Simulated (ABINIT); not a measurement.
A calculation with ABINIT 10.8.3 (patched build) of SrMg3 (ASE script, structure from a P1 CIF):

File run.py:

```python
import json, os
import numpy as np
from ase.units import GPa
from ase.calculators.abinit import Abinit, AbinitProfile
from ase.io import read

atoms = read('SrMg3.cif')

profile = AbinitProfile(command='abinit', pp_paths=[os.path.abspath('pseudos')])
params = dict(
    pps='pawxml', xc='PBE',
    ecut=517.0163,
    pawecutdg=1034.0327,
    pawxcdev=0,
    kptopt=1,
    ngkpt=[9, 9, 3],
    nshiftk=1,
    shiftk=[0.0, 0.0, 0.0],
    ixc=11,
    nband=24,
    occopt=3,
    tsmear=0.05,
    nstep=100,
    tolvrs=1e-09,
    prtwf=0,
    prtden=0,
)

atoms.calc = Abinit(profile=profile, directory='run', **params)
energy = atoms.get_potential_energy()
forces = atoms.get_forces()
stress = atoms.get_stress()
print(f'energy {energy:.6f} eV')
print('forces (eV/A)')
print(np.round(forces, 5))
print('stress (GPa, Voigt, tension positive)', np.round(stress / GPa, 4))
json.dump(dict(energy=energy, forces=forces.tolist(), stress=stress.tolist(), cell=atoms.cell.tolist(), frac=atoms.get_scaled_positions(wrap=False).tolist()), open('results.json', 'w'))
```

The input SrMg3.cif:

```cif
data_SrMg3
_cell_length_a 3.56868177
_cell_length_b 3.56868177
_cell_length_c 10.94239300
_cell_angle_alpha 90.00000000
_cell_angle_beta 90.00000000
_cell_angle_gamma 120.00000000
_space_group_name_H-M_alt 'P1'
_space_group_name_Hall 'P 1'
_space_group_IT_number 1
loop_
_space_group_symop_operation_xyz
'x,y,z'
loop_
_atom_site_label
_atom_site_type_symbol
_atom_site_symmetry_multiplicity
_atom_site_Wyckoff_symbol
_atom_site_fract_x
_atom_site_fract_y
_atom_site_fract_z
_atom_site_occupancy
Sr1 Sr 1 a 0.6666666667 0.3333333333 0.5000000000 1
Mg1 Mg 1 a 0.0000000000 0.0000000000 0.7718200000 1
Mg2 Mg 1 a 0.0000000000 0.0000000000 0.2281800000 1
Mg3 Mg 1 a 0.6666666667 0.3333333333 0.0000000000 1
```

Potentials or basis: JTH PAW PBE v2.0.

Command:

```bash
$ python run.py
```

The cell comes from a database or a generator and needn't be the stable form of this composition.

Task: Write the same calculation in another form: native input, structure from a POSCAR.

Result: As run:

Contents of run.abi:

```
# Pseudopotentials
pp_dirpath "./"
pseudos "Sr.GGA_PBE-JTH.xml, Mg.GGA_PBE-JTH.xml"

# Structure
structure "poscar:POSCAR"
natom 4

# Plane-wave basis
ecut 517.016339 eV
pawecutdg 38.0
pawxcdev 0

# k points
kptopt 1
ngkpt 9 9 3
nshiftk 1
shiftk 0.0 0.0 0.0

# Exchange and correlation
ixc 11

# Bands and occupations
nband 24
occopt 3
tsmear 0.05 eV

# SCF cycle
nstep 100
tolvrs 1.0e-9

# Output
iomode 3
prtwf 0
prtden 0
prteig 0
prtebands 0
enunit 2
```

POSCAR

```
SrMg3
1.0
    3.5686817661      0.0000000000      0.0000000000
   -1.7843408831      3.0905690675      0.0000000000
    0.0000000000      0.0000000000     10.9423930000
Sr Mg
1 3
Direct
    0.6666666667      0.3333333333      0.5000000000  Sr
    0.0000000000      0.0000000000      0.7718200000  Mg
    0.0000000000      0.0000000000      0.2281800000  Mg
    0.6666666667      0.3333333333      0.0000000000  Mg
```

Potentials or basis: JTH PAW PBE v2.0.

Command:

```bash
$ abinit run.abi > log 2>&1
```

Both were run:

|  | ASE script, structure from a P1 CIF | native input, structure from a POSCAR |
| --- | --- | --- |
| Pressure | -0.2 GPa | -0.2 GPa |
| Largest force | 0.065 eV/Å | 0.065 eV/Å |
| Band gap on the k mesh | none (metal or under the smearing width) | none (metal or under the smearing width) |
| Valence electrons inside the program's atomic spheres | Sr 7.32; Mg 8.20 | Sr 7.32; Mg 8.20 |

Keys that steer only the numerical path or the files written may differ.

Of two timed runs behind this (PBE single point; inputs of 4 atoms), the shorter took 72 s of wall time and the longer 73 s, on one thread of Arm Neoverse V1. The hosts were shared, so the times are rough.
